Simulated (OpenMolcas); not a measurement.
# Pt³⁺ among point charges: CASSCF and CASPT2 levels and susceptibility

Aim: the splitting of the states of Pt³⁺ in the field of 6 point charges, its lowest levels with spin-orbit coupling and its magnetic susceptibility.

Program: OpenMolcas 26.06. Level of theory: state-averaged CASSCF and CASPT2, spin-orbit coupling by RASSI with atomic mean-field integrals. These are calculated values, not measurements, unless marked.

### Step 1. The system

- Species: Pt³⁺ (platinum, Z = 78, 75 electrons)
- Basis: ANO-RCC-VDZP [7s6p4d2f], 59 functions
- Scalar Hamiltonian: DKH2, point nucleus
- Inactive shells: 1s 2s 2p 3s 3p 3d 4s 4p 4d 4f 5s 5p
- Active space: 7 electrons in 5 orbitals (5d)
- Some configurations of this space: 5d7
- Orbitals: optimised for each spin and parity, averaged over all roots

Outer shells as boxes (Hund's rule):

5d7
```
5d [↑↓][↑↓][↑ ][↑ ][↑ ]
```

The ion sits among 6 point charges of -1.7 e arranged as a tetragonal octahedron (D4h), 2.24 Å from the ion, with the axial distance 2.195 Å.

The work runs as a chain of OpenMolcas steps in one folder; each step below is one input file. Labels, J, g values, rates, χT and fits are worked out afterwards by a script from the matrices that RASSI stores. The input lists half of the charges; inversion (Group=XYZ) makes the rest.

### Step 2. One- and two-electron integrals

Contents of a.inp:

```
&GATEWAY
Coord
1

Pt 0.0 0.0 0.0
Basis=ANO-RCC-VDZP
Group=XYZ
NoMove
AngMom=0.0 0.0 0.0
AMFI
XField
3 Angstrom 0
2.240000 0.000000 0.000000 -1.700000
0.000000 2.240000 0.000000 -1.700000
0.000000 0.000000 2.195200 -1.700000
&SEWARD
```

On the command line:

```sh
> OMP_NUM_THREADS=1 MOLCAS_MEM=1689 MOLCAS_PROJECT=a pymolcas a.inp > a.log
```

Output:

```text
Basis set label: PT.ANO-RCC...7S6P4D2F.

      Electronic valence basis set:
      ------------------
      Associated Effective Charge  78.000000 au
      Associated Actual Charge     78.000000 au
      Nuclear Model: Point charge

      Shell  nPrim  nBasis  Cartesian Spherical Contaminant
         s      24       7        X
         p      21       6        X
         d      15       4                 X
         f      11       2                 X
                  Relativistic Douglas-Kroll-Hess integrals:
                    - DKH order of Hamiltonian: 2
                    - DKH order of Properties : 0
                  Atomic mean-field integrals
```

### Step 3. Reference wave functions, quartets of even parity, 10 roots

Contents of a.inp:

```
&RASSCF
FileOrb=start.orb
Symmetry=1
Spin=4
nActEl=7 0 0
Inactive=15 19
Ras2=5 0
CIRoot=10 10 1
SDav=10
CIMx=300
Iter=120 100
PrWF=0.3
OrbListing=Nothing
MaxOrb=0
>>> COPY $Project.JobIph JOB001
```

On the command line:

```sh
> OMP_NUM_THREADS=1 MOLCAS_MEM=1689 MOLCAS_PROJECT=a pymolcas a.inp > a.log
```

start.orb holds the contracted functions of the basis, ordered by shell, or the orbitals of the step before.

Output, cut to the lines that bear on the results:

```text
[...]
      Number of active orbitals                  5
[...]
      Spin quantum number                      1.5
[...]
      Active orbitals                            5   0
[...]
      Number of CSFs                            10
      Number of root(s) required                10
[...]
      Convergence after  9 iterations
[...]
      Natural orbitals and occupation numbers for root  1
      sym 1:   1.050327   1.949673   1.000000   1.949673   1.050327
      Natural orbitals and occupation numbers for root  2
      sym 1:   1.949673   1.949673   1.000000   1.050327   1.050327
      Natural orbitals and occupation numbers for root  3
      sym 1:   1.109641   1.890359   1.000000   1.890359   1.109641
::    RASSCF root number  1 Total energy: -18401.23076006
::    RASSCF root number  2 Total energy: -18401.23076006
::    RASSCF root number  3 Total energy: -18401.22952822
[...]
::    RASSCF root number  7 Total energy: -18401.17768327
::    RASSCF root number  8 Total energy: -18401.15225621
::    RASSCF root number  9 Total energy: -18401.14790505
::    RASSCF root number 10 Total energy: -18401.14790505
```

### Step 4. Reference wave functions, doublets of even parity, 40 roots

Contents of a.inp:

```
&RASSCF
FileOrb=start.orb
Symmetry=1
Spin=2
nActEl=7 0 0
Inactive=15 19
Ras2=5 0
CIRoot=40 40 1
SDav=40
CIMx=300
Iter=120 100
PrWF=0.3
OrbListing=Nothing
MaxOrb=0
>>> COPY $Project.JobIph JOB002
```

Output, cut to the lines that bear on the results:

```text
[...]
      Number of active orbitals                  5
[...]
      Spin quantum number                      0.5
[...]
      Active orbitals                            5   0
[...]
      Number of CSFs                            40
      Number of root(s) required                40
[...]
      Convergence after  7 iterations
[...]
      Natural orbitals and occupation numbers for root  1
      sym 1:   1.920877   1.951496   0.161505   1.951496   1.014627
      Natural orbitals and occupation numbers for root  2
      sym 1:   1.919341   1.961172   1.919341   0.183539   1.016608
      Natural orbitals and occupation numbers for root  3
      sym 1:   1.929501   1.921239   0.990360   1.101619   1.057281
::    RASSCF root number  1 Total energy: -18401.17956994
::    RASSCF root number  2 Total energy: -18401.17588137
::    RASSCF root number  3 Total energy: -18401.15960336
[...]
::    RASSCF root number 27 Total energy: -18401.10314102
::    RASSCF root number 28 Total energy: -18401.10305927
::    RASSCF root number 29 Total energy: -18401.06737713
::    RASSCF root number 30 Total energy: -18401.06737713
```

### Step 5. State interaction with spin-orbit coupling

Contents of a.inp:

```
&RASSI
NrOfJobIphs=2 10 40
1 2 3 4 5 6 7 8 9 10
1 2 3 4 5 6 7 8 9 10 11 12 13 14 15 16 17 18 19 20 21 22 23 24 25 26 27
28 29 30 31 32 33 34 35 36 37 38 39 40
IphNames
JOB001
JOB002
EJob
SpinOrbit
DIPRint=1.0
SOCoupling=1000.0
Subsets=2
Property=9
'ANGMOM' 1 'ANGMOM' 2 'ANGMOM' 3 'MLTPL  1' 1 'MLTPL  1' 2 'MLTPL  1' 3
'AMFI' 1 'AMFI' 2 'AMFI' 3
SOProperty=3
'ANGMOM' 1 'ANGMOM' 2 'ANGMOM' 3
```

On the command line:

```sh
> OMP_NUM_THREADS=1 MOLCAS_MEM=1689 MOLCAS_PROJECT=a pymolcas a.inp > a.log
```

Output:

```text
SPIN-FREE ENERGIES:
  (Shifted by EMIN (a.u.) =     -18401.2307600568)

 SF State       Relative EMIN(au)   Rel lowest level(eV)    D:o, cm**(-1)      L_eff

     1             0.0000000000        0.0000000000              0.0000         3.0
     2             0.0000000000        0.0000000000              0.0000         3.0
     3             0.0012318334        0.0335198953            270.3562         3.0
     4             0.0242234294        0.6591530943           5316.4282         3.0
     5             0.0242234294        0.6591530943           5316.4282         3.0
     6             0.0253440280        0.6896461344           5562.3712         3.0
    11             0.0511901118        1.3929539040          11234.9309         4.0
     7             0.0530767846        1.4442928872          11649.0077         3.0
    12             0.0548786824        1.4933250241          12044.4786         4.0
    13             0.0711567011        1.9362724775          15617.0907         4.3
    14             0.0711567011        1.9362724775          15617.0907         4.3
    15             0.0723023838        1.9674480916          15868.5390         3.9
    16             0.0736155146        2.0031802003          16156.7379         4.3
    17             0.0746237668        2.0306161412          16378.0237         3.9
    18             0.0746237668        2.0306161412          16378.0237         3.9
     8             0.0785038457        2.1361984663          17229.6026         1.1
    10             0.0828550037        2.2545995068          18184.5714         1.1
     9             0.0828550037        2.2545995068          18184.5714         1.1
    19             0.0893578812        2.4315518195          19611.7880         4.0
    20             0.0915327584        2.4907332424          20089.1184         2.7
    21             0.0915327584        2.4907332424          20089.1184         2.7
    22             0.0935317225        2.5451278259          20527.8403         3.0
    23             0.1035076070        2.8165854734          22717.2939         4.4
    24             0.1035076070        2.8165854734          22717.2939         4.4
    25             0.1037718360        2.8237755105          22775.2854         4.5
    26             0.1055447535        2.8720190537          23164.3959         4.6
    27             0.1056161622        2.8739621828          23180.0683         4.7
    28             0.1056161622        2.8739621828          23180.0683         4.7
    29             0.1120290618        3.0484660702          24587.5370         4.1
    30             0.1133952547        3.0856420747          24887.3817         4.2
    31             0.1229447104        3.3454960011          26983.2450         3.0
    32             0.1246699737        3.3924428085          27361.8965         3.1
    33             0.1246699737        3.3924428085          27361.8965         3.1
    34             0.1259520222        3.4273291251          27643.2736         4.1
    35             0.1271370641        3.4595757573          27903.3603         4.3
    36             0.1271370641        3.4595757573          27903.3603         4.3
    37             0.1276190323        3.4726907814          28009.1401         3.4
    38             0.1277007901        3.4749155231          28027.0838         3.2
    39             0.1633829297        4.4458760057          35858.4083         3.0
    40             0.1633829297        4.4458760057          35858.4083         3.0
Eigenvalues of complex Hamiltonian:
   -----------------------------------
  (Shifted by EMIN (a.u.) =     -18401.2307600568)

 SO State       Relative EMIN(au)   Rel lowest level(eV)    D:o, cm**(-1)     J-value

     1            -0.0445036219        0.0000000000              0.0000         3.3
     2            -0.0445036219        0.0000000000              0.0000         3.3
     3            -0.0405382178        0.1079041444            870.3056         3.2
     4            -0.0405382178        0.1079041444            870.3056         3.2
     5            -0.0404096863        0.1114016646            898.5150         4.0
     6            -0.0404096863        0.1114016646            898.5150         4.0
     7            -0.0307420737        0.3744708050           3020.3107         3.8
     8            -0.0307420737        0.3744708050           3020.3107         3.8
     9            -0.0307145525        0.3752196935           3026.3509         3.1
    10            -0.0307145525        0.3752196935           3026.3509         3.1
    11             0.0048641114        1.3433644607          10834.9651         2.5
    12             0.0048641114        1.3433644607          10834.9651         2.5
    13             0.0080033963        1.4287887531          11523.9585         2.6
    14             0.0080033963        1.4287887531          11523.9585         2.6
    15             0.0081910571        1.4338952657          11565.1453         2.2
    16             0.0081910571        1.4338952657          11565.1453         2.2
    17             0.0170119704        1.6739245422          13501.1119         2.7
    18             0.0170119704        1.6739245422          13501.1119         2.7
    19             0.0177730245        1.6946338806          13668.1440         2.1
    20             0.0177730245        1.6946338806          13668.1440         2.1
    21             0.0188222042        1.7231835142          13898.4123         2.5
    22             0.0188222042        1.7231835142          13898.4123         2.5
    23             0.0239110555        1.8616582134          15015.2861         2.1
    24             0.0239110555        1.8616582134          15015.2861         2.1
    25             0.0332837095        2.1167011199          17072.3459         1.7
    26             0.0332837095        2.1167011199          17072.3459         1.7
    27             0.0334686299        2.1217330618          17112.9312         2.1
    28             0.0334686299        2.1217330618          17112.9312         2.1
    29             0.0454571926        2.4479584711          19744.1166         3.5
    30             0.0454571926        2.4479584711          19744.1166         3.5
    31             0.0473798674        2.5002771187          20166.0950         3.1
    32             0.0473798674        2.5002771187          20166.0950         3.1
    33             0.0518323729        2.6214359642          21143.3069         3.2
    34             0.0518323729        2.6214359642          21143.3069         3.2
    35             0.0537553768        2.6737635656          21565.3575         2.5
    36             0.0537553768        2.6737635656          21565.3575         2.5
    37             0.0559757987        2.7341843250          22052.6838         2.2
    38             0.0559757987        2.7341843250          22052.6838         2.2
    39             0.0595254861        2.8307762404          22831.7501         3.2
    40             0.0595254861        2.8307762404          22831.7501         3.2
    41             0.0612201605        2.8768906791          23203.6882         2.6
Weights of the five most important spin-orbit-free states for each spin-orbit state.

 SO State  Total energy (au)           Spin-free states, spin, and weights
 -------------------------------------------------------------------------------------------------------
    1        -0.044504       1 1.5  0.3048    2 1.5  0.3048    3 1.5  0.2132   19 0.5  0.0587    5 1.5  0.0255
    2        -0.044504       1 1.5  0.3048    2 1.5  0.3048    3 1.5  0.2132   19 0.5  0.0587    5 1.5  0.0255
    3        -0.040538       3 1.5  0.2355    1 1.5  0.1889    2 1.5  0.1889    4 1.5  0.1094    5 1.5  0.1094
    4        -0.040538       3 1.5  0.2355    1 1.5  0.1889    2 1.5  0.1889    4 1.5  0.1094    5 1.5  0.1094
    5        -0.040410       3 1.5  0.2001    2 1.5  0.1955    1 1.5  0.1955    6 1.5  0.1499   11 0.5  0.0614
    6        -0.040410       3 1.5  0.2001    2 1.5  0.1955    1 1.5  0.1955    6 1.5  0.1499   11 0.5  0.0614
    7        -0.030742       4 1.5  0.1578    5 1.5  0.1578    3 1.5  0.1508    1 1.5  0.0941    2 1.5  0.0941
    8        -0.030742       4 1.5  0.1578    5 1.5  0.1578    3 1.5  0.1508    1 1.5  0.0941    2 1.5  0.0941
    9        -0.030715       6 1.5  0.1728    2 1.5  0.1295    1 1.5  0.1295    3 1.5  0.0985    7 1.5  0.0898
   10        -0.030715       6 1.5  0.1728    2 1.5  0.1295    1 1.5  0.1295    3 1.5  0.0985    7 1.5  0.0898
   11         0.004864       2 1.5  0.3085    1 1.5  0.3085    3 1.5  0.1692    5 1.5  0.0532    4 1.5  0.0532
   12         0.004864       2 1.5  0.3085    1 1.5  0.3085    3 1.5  0.1692    5 1.5  0.0532    4 1.5  0.0532
```

These steps took 6.8 s in all on 1 thread of Intel Xeon 6975P-C (Granite Rapids), shared host.

States without spin-orbit coupling:

```
state  degeneracy  E (cm-1)  free-ion L (%)
   4E           2         0          F (98)
  4A2           1       270          F (98)
   4E           2      5316         F (100)
  4B2           1      5562         F (100)
  2B1           1     11235          G (55)
  4B1           1     11649         F (100)
  2A1           1     12044          G (56)
   2E           2     15617          G (66)
  2B2           1     15869          G (79)
  2A2           1     16157          G (66)
   2E           2     16378          G (84)
  4A2           1     17230          P (98)
   4E           2     18185          P (98)
  2A1           1     19612         G (100)
   2E           2     20089          P (67)
  2A2           1     20528          P (62)
   2E           2     22717          H (69)
  2B2           1     22775          H (67)
  2A2           1     23164          H (74)
   2E           2     23180          H (74)
  2B1           1     24588          H (60)
  2A1           1     24887          H (64)
  2B2           1     26983          D (72)
   2E           2     27362          D (70)
```

With spin-orbit coupling:

| E (cm-1) | Degeneracy | Label | 2S+1 | g |
| --- | --- | --- | --- | --- |
| 0.0 | 2 | E1/2 | 4 | 4.23 4.23 6.18 |
| 870.3 | 2 | E1/2 | 4 | 1.29 1.29 5.57 |
| 898.5 | 2 | E3/2 | 4 | 1.01 5.04 5.04 |
| 3020 | 2 | E3/2 | 4 | 2.94 4.56 4.56 |
| 3026 | 2 | E1/2 | 4 | 0.84 0.84 6.81 |
| 10835 | 2 | E3/2 | 4 | 0.37 0.37 2.35 |
| 11524 | 2 | E3/2 | 4 | 1.65 1.65 2.38 |
| 11565 | 2 | E1/2 | 4 | 1.87 1.87 2.95 |
| 13501 | 2 | E1/2 | 4 | 2.35 2.35 3.87 |
| 13668 | 2 | E3/2 | 4 | 1.36 1.76 1.76 |
| 13898 | 2 | E1/2 | 4 | 1.54 1.54 2.70 |
| 15015 | 2 | E3/2 | 4 | 0.10 0.10 0.85 |
| 17072 | 2 | E3/2 | 4 | 0.03 0.03 1.31 |
| 17113 | 2 | E1/2 | 4 | 0.22 0.90 0.90 |
| 19744 | 2 | E3/2 | 2 | 0.69 0.69 4.31 |
| 20166 | 2 | E1/2 | 2 | 1.47 2.94 2.94 |
| 21143 | 2 | E3/2 | 2 | 1.70 1.70 2.24 |
| 21565 | 2 | E1/2 | 2 | 1.07 1.89 1.89 |
| 22053 | 2 | E3/2 | 4 | 1.59 1.59 2.88 |
| 22832 | 2 | E3/2 | 2 | 0.80 0.80 1.70 |
| 23204 | 2 | E1/2 | 2 | 0.48 0.48 1.48 |
| 24056 | 2 | E1/2 | 4 | 1.31 3.92 3.92 |
| 24427 | 2 | E1/2 | 2 | 2.29 2.29 3.16 |
| 24601 | 2 | E3/2 | 4 | 1.58 1.58 5.85 |

The table of states holds 24 of 37 computed; the rest, higher up, is left out. Principal g values are given for doublets only; a zero marks a field direction without first-order Zeeman splitting.

Powder χT (cm³ K/mol): 2.32 at 2 K, 2.33 at 5 K, 2.35 at 10 K, 2.40 at 20 K, 2.52 at 50 K, 2.74 at 100 K, 2.95 at 150 K, 3.16 at 200 K, 3.36 at 250 K, 3.54 at 300 K.

[end of part 1 of 2]
